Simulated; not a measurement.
**ScCuO2: response to strain**

Aim: deform ScCuO2 (equal xx and yy strain of -1 %) and compute stress, forces and field gradients with LAPW, PAW and all-electron datasets made for the crystal.

Computed with an electronic-structure code (DFT PBEsol, scalar-relativistic, unless a step's input says otherwise).

**1. The structure to begin with**

The structure is trigonal, space group R-3m (No. 166). The conventional cell has a = 3.215 Å, b = 3.215 Å, c = 17.089 Å, α = 90.00°, β = 90.00°, γ = 120.00°. Sc (site symmetry -3m) is surrounded by 6 O at 2.13 Å. Cu (site symmetry -3m) has 2 O at 1.80 Å in its first shell of neighbours. O (site symmetry 3m) is surrounded by 1 Cu at 1.80 Å and 3 Sc at 2.13 Å.

Coordinates:

```xyz
4
Lattice="1.6077 0.9282 5.6963 -1.6077 0.9282 5.6963 0.0000 -1.8565 5.6963" Properties=species:S:1:pos:R:3 pbc="T T T"
Sc    0.0000    0.0000    8.5445
Cu    0.0000    0.0000    0.0000
O     0.0000    0.0000    1.7978
O     0.0000    0.0000   15.2912
```

Atoms are numbered in the order of the input: Sc1, Cu2, O3, O4.

**2. After the deformation**

Space group R-3m before, R-3m after.

**3. Full-potential LAPW**

Contents of input.yaml:

```yaml
crystal:
  lattice:
    - [1.5916714956, 0.9189519665, 5.69633]
    - [-1.5916714956, 0.9189519665, 5.69633]
    - [0.0, -1.8379039329, 5.69633]
  atoms:
    - { symbol: Sc, position: [0.5, 0.5, 0.5] }
    - { symbol: Cu, position: [0.0, 0.0, 0.0] }
    - { symbol: O, position: [0.1052, 0.1052, 0.1052] }
    - { symbol: O, position: [0.8948, 0.8948, 0.8948] }
kpoints:
  mp_grid: { grid: [12, 12, 12] }
  band_path:
    path:
      - [0.0, 0.0, 0.0]
      - [0.5, 0.5, 0.5]
      - [0.8159831494, 0.1840168506, 0.5]
      - [0.5, -0.1840168506, 0.1840168506]
      - [0.5, 0.0, 0.0]
      - [0.0, 0.0, 0.0]
      - [0.3420084253, -0.3420084253, 0.0]
      - [0.6579915747, 0.0, 0.3420084253]
      - [0.5, 0.0, 0.5]
    npoints: 5
scf:
  occupations: { method: fermi_dirac, width: 0.05 }
hamiltonian:
  xc: pbesol
  pseudopotentials: { kind: all_electron, lapw: { basis_error: 0.001 } }
output:
  forces: true
  stress: true
  eigenvalues: true
```

The run is started by

```
$ dft run input.yaml --threads 1 --pin off --max-ram 4096MiB --backend cpu --events-out ev --progress --plain --runs-dir out
```

What it wrote (excerpt; [...] marks lines left out):

```text
LAPW: plane waves up to 11.709 Å⁻¹, error target 1.0e-3 eV per atom; small_component_spin mean_spin; O in spheres of 0.801 Å, 8 of its electrons in bands, Dirac shells []; Sc in spheres of 0.996 Å, 19 of its electrons in bands, Dirac shells []; Cu in spheres of 0.996 Å, 19 of its [...]
Pseudopotentials: kind: all_electron
Pseudopotential: Sc, LAPW, valence charge 19, Koelling and Harmon's equation, gaussian nucleus
Pseudopotential: Cu, LAPW, valence charge 19, Koelling and Harmon's equation, gaussian nucleus
Pseudopotential: O, LAPW, valence charge 8, Koelling and Harmon's equation, gaussian nucleus
Functional definition: PBEsol
[...]
Crystal: 4 atoms, lattice volume = 49.991 Å³
Basis set: ecut = 522.3617555236226 eV, 1317 PW (Γ), FFT grids on a1−a3, a2−a3, a3, exchange–correlation at level 2
Bands: 33, of which v1, the nominal top of the filled ones, is band 27 counted from 1 (26 counted from 0)
Symmetry: 12 space group operations
Space group: R-3m (ITA 166), of the structure as read, at distance tolerance 3.7e-5 Å
k-points: 189 of 1728
[...]
SCF iter   1: F=—  HF=-69863.134605 eV  |F-HF|=—  |Δ(HF+E_count)|=         —  Δρ=1.80e-1  dr2=3.11e1  ethr=5.75e-2  ⟨swp⟩=2.0  Hψ=38567  notcnv=0
[...]
the basis was enlarged: its passes take 476.5 KiB over the memory plan, 1 of 1 planned eigensolver slots
[...]
SCF iter  11: F=-69857.130179 eV  HF=-69857.130179 eV  |F-HF|=3.02e-8  |Δ(HF+E_count)|=   2.55e-7  Δρ=6.93e-6  dr2=3.25e-8  ethr=7.29e-10  ⟨swp⟩=3.0  Hψ=18303  notcnv=0
[...]
NSCF: frozen V_eff on 41 k-points
SCF converged after 11 iterations
Free energy (F): -69857.130179 eV
[...]
E sigma→0 (E₀):  -69857.130179 eV
Fermi energy:    10.907039 eV
[...]
--- Forces (eV/Å), atoms counted from 1 ---
  atom   1  Sc     0.00000000    -0.00000000    -0.00000000
  atom   2  Cu    -0.00000000    -0.00000000     0.00000000
  atom   3  O      0.00000000     0.00000000     0.65300426
  atom   4  O      0.00000000    -0.00000000    -0.65300426
[...]
--- Stress (GPa, compression-positive) ---
       -0.380800       0.000000       0.000000
        0.000000      -0.380800       0.000000
       -0.000000       0.000000      -0.236752
  P = ⅓ Tr σ = -0.3328 GPa (-3.328 kbar)
--- Band table (eV; the first three rows and the last of 189) ---
[...]
```


Read from it: pressure -0.33 GPa; gap 2.06 eV, direct at L; largest force 0.653 eV/Å.

**4. PAW on the default files**

Contents of input.yaml:

```yaml
crystal:
  lattice:
    - [1.5916714956, 0.9189519665, 5.69633]
    - [-1.5916714956, 0.9189519665, 5.69633]
    - [0.0, -1.8379039329, 5.69633]
  atoms:
    - { symbol: Sc, position: [0.5, 0.5, 0.5] }
    - { symbol: Cu, position: [0.0, 0.0, 0.0] }
    - { symbol: O, position: [0.1052, 0.1052, 0.1052] }
    - { symbol: O, position: [0.8948, 0.8948, 0.8948] }
kpoints:
  mp_grid: { grid: [12, 12, 12] }
scf:
  occupations: { method: fermi_dirac, width: 0.05 }
hamiltonian:
  xc: pbesol
  pseudopotentials: { kind: paw }
output:
  forces: true
  stress: true
  eigenvalues: true
  efg: { contact_densities: true }
```

The run is started by

```
$ dft run input.yaml --threads 1 --pin off --max-ram 4096MiB --backend cpu --events-out ev --progress --plain --runs-dir out
```

What it wrote (excerpt; [...] marks lines left out):

```text
[...]
Pseudopotentials: kind: paw
Pseudopotential: Sc, paw, valence charge 11, recommended cutoff 420 eV (normal)
Pseudopotential: Cu, paw, valence charge 19, recommended cutoff 420 eV (normal)
Pseudopotential: O, paw, valence charge 6, recommended cutoff 420 eV (normal)
[... 1 set-up line as earlier in the session ...]
[...]
Crystal: 4 atoms, lattice volume = 49.991 Å³
Basis set: ecut = 420 eV, 979 PW (Γ), FFT grids on a1−a3, a2−a3, a3, exchange–correlation on 48×48×90 points (8 copies of the dense FFT grid, shifted against one another)
Bands: 26, of which v1, the nominal top of the filled ones, is band 21 counted from 1 (20 counted from 0)
[... 2 set-up lines as earlier in the session ...]
k-points: 189 of 1728
[...]
--- Stress (GPa, compression-positive) ---
       -0.392480       0.000000       0.000000
        0.000000      -0.392480       0.000000
        0.000000       0.000000      -0.323902
  P = ⅓ Tr σ = -0.3696 GPa (-3.696 kbar)
--- PAW observables at the nuclei: V_zz in 10²¹ V/m², potentials from the cell's mean, atoms counted from 1 ---
  atom   1  Sc V_zz =    +2.929167   η = 0.0000   by run symmetry: allowed
            electrostatic potential = -2369.523543 V   contact ρ = 48427.987619 e/Å³
  atom   2  Cu V_zz =    -6.247498   η = 0.0000   by run symmetry: allowed
            electrostatic potential = -3756.123736 V   contact ρ = 147253.427668 e/Å³
  atom   3  O  V_zz =    +4.291776   η = 0.0000   by run symmetry: allowed
            electrostatic potential = -623.515124 V   contact ρ = 2142.495544 e/Å³
  atom   4  O  V_zz =    +4.291776   η = 0.0000   by run symmetry: allowed
            electrostatic potential = -623.515124 V   contact ρ = 2142.495544 e/Å³
--- Band table (eV; the first three rows and the last of 189) ---
[... band rows left out ...]
[...]
```


Result: pressure -0.37 GPa; gap on the k mesh 2.07 eV; largest force 0.648 eV/Å; Vzz Sc1 2.93 (η = 0.00), Cu2 -6.25 (η = 0.00), O3 4.29 (η = 0.00) (10²¹ V/m²).

**5. Datasets made for this crystal**

input.yaml, as its differences from that of step 4:

```diff
@@ -16,3 +16,3 @@
   xc: pbesol
-  pseudopotentials: { kind: paw }
+  pseudopotentials: { kind: all_electron, datasets: crystal }
 output:
```

The run is started by

```
$ dft run input.yaml --threads 1 --pin off --max-ram 4096MiB --backend cpu --events-out ev --progress --plain --runs-dir out
```

What it wrote (excerpt; [...] marks lines left out):

```text
[...]
[... 1 set-up line as earlier in the session ...]
Pseudopotential: Sc, paw, valence charge 11, recommended cutoff 540 eV (normal), Koelling and Harmon's equation, gaussian nucleus
Pseudopotential: Cu, paw, valence charge 19, recommended cutoff 540 eV (normal), Koelling and Harmon's equation, gaussian nucleus
Pseudopotential: O, paw, valence charge 6, recommended cutoff 540 eV (normal), Koelling and Harmon's equation, gaussian nucleus
[... 1 set-up line as earlier in the session ...]
[...]
Crystal: 4 atoms, lattice volume = 49.991 Å³
Basis set: ecut = 540 eV, 1419 PW (Γ), FFT grids on a1−a3, a2−a3, a3, exchange–correlation on 50×50×96 points (8 copies of the dense FFT grid, shifted against one another)
Bands: 26, of which v1, the nominal top of the filled ones, is band 21 counted from 1 (20 counted from 0)
[... 1 set-up line as earlier in the session ...]
[...]
--- Stress (GPa, compression-positive) ---
       -0.380694       0.000000       0.000000
        0.000000      -0.380694       0.000000
        0.000000       0.000000      -0.238085
  P = ⅓ Tr σ = -0.3332 GPa (-3.332 kbar)
--- PAW observables at the nuclei: V_zz in 10²¹ V/m², potentials from the cell's mean, atoms counted from 1 ---
  atom   1  Sc V_zz =    +3.097635   η = 0.0000   by run symmetry: allowed
            electrostatic potential = -2368.033628 V   contact ρ = 48473.310755 e/Å³
  atom   2  Cu V_zz =    -6.218646   η = 0.0000   by run symmetry: allowed
            electrostatic potential = -3754.617724 V   contact ρ = 147323.765444 e/Å³
  atom   3  O  V_zz =    +4.220153   η = 0.0000   by run symmetry: allowed
            electrostatic potential = -622.735664 V   contact ρ = 2143.017298 e/Å³
  atom   4  O  V_zz =    +4.220153   η = 0.0000   by run symmetry: allowed
            electrostatic potential = -622.735664 V   contact ρ = 2143.017298 e/Å³
--- Band table (eV; the first three rows and the last of 189) ---
[... band rows left out ...]
[...]
```


This run gives: pressure -0.33 GPa; gap on the k mesh 2.06 eV; largest force 0.653 eV/Å; Vzz Sc1 3.10 (η = 0.00), Cu2 -6.22 (η = 0.00), O3 4.22 (η = 0.00) (10²¹ V/m²).

**6. Side by side**

Stress (GPa, compression positive):

```csv
method,xx,yy,zz,yz,xz,xy
LAPW,-0.38,-0.38,-0.24,0.00,0.00,0.00
PAW,-0.39,-0.39,-0.32,0.00,0.00,0.00
crystal datasets,-0.38,-0.38,-0.24,0.00,0.00,0.00
```

Forces (eV/Å):

| atom | LAPW x | LAPW y | LAPW z | PAW x | PAW y | PAW z | crystal datasets x | crystal datasets y | crystal datasets z |
| --- | --- | --- | --- | --- | --- | --- | --- | --- | --- |
| Sc1 | 0.000 | 0.000 | 0.000 | 0.000 | 0.000 | 0.000 | 0.000 | 0.000 | 0.000 |
| Cu2 | 0.000 | 0.000 | 0.000 | 0.000 | 0.000 | 0.000 | 0.000 | 0.000 | 0.000 |
| O3 | 0.000 | 0.000 | 0.653 | 0.000 | 0.000 | 0.648 | 0.000 | 0.000 | 0.653 |
| O4 | 0.000 | 0.000 | -0.653 | 0.000 | 0.000 | -0.648 | 0.000 | 0.000 | -0.653 |

| method | pressure (GPa) | gap on the k mesh (eV) | largest force (eV/Å) | Vzz Sc1 (10²¹ V/m²) | Vzz Cu2 (10²¹ V/m²) | Vzz O3 (10²¹ V/m²) | SCF cycles, by the record's count |
| --- | --- | --- | --- | --- | --- | --- | --- |
| LAPW | -0.33 | 2.06 | 0.653 | – | – | – | 11 |
| PAW | -0.37 | 2.07 | 0.648 | 2.93 | -6.25 | 4.29 | 7 |
| crystal datasets | -0.33 | 2.06 | 0.653 | 3.10 | -6.22 | 4.22 | 12 |

**7. Outcome**

| quantity | value |
| --- | --- |
| pressure | LAPW -0.33, PAW -0.37, crystal datasets -0.33 GPa |
| largest shear or deviatoric stress (LAPW) | 0.10 GPa |

In words: The largest part of the stress beyond the pressure is 0.10 GPa in size, in the zz component; the atoms are carried along and not relaxed. No run of the undeformed cell stands beside it, so pressure and stress hold what the given cell had before the change, as far as its symmetry allows. PAW: stress within 0.09 GPa of LAPW, forces within 5 meV/Å. Crystal datasets: stress within 0.01 GPa of LAPW, forces within 1 meV/Å.

Run times: 3 timed runs behind this (inputs of 4 atoms) needed 9.8 s to 2.6 min of wall time each, on one thread of Intel Xeon Platinum 8488C (Sapphire Rapids). The hosts were shared, and the program was a development build.
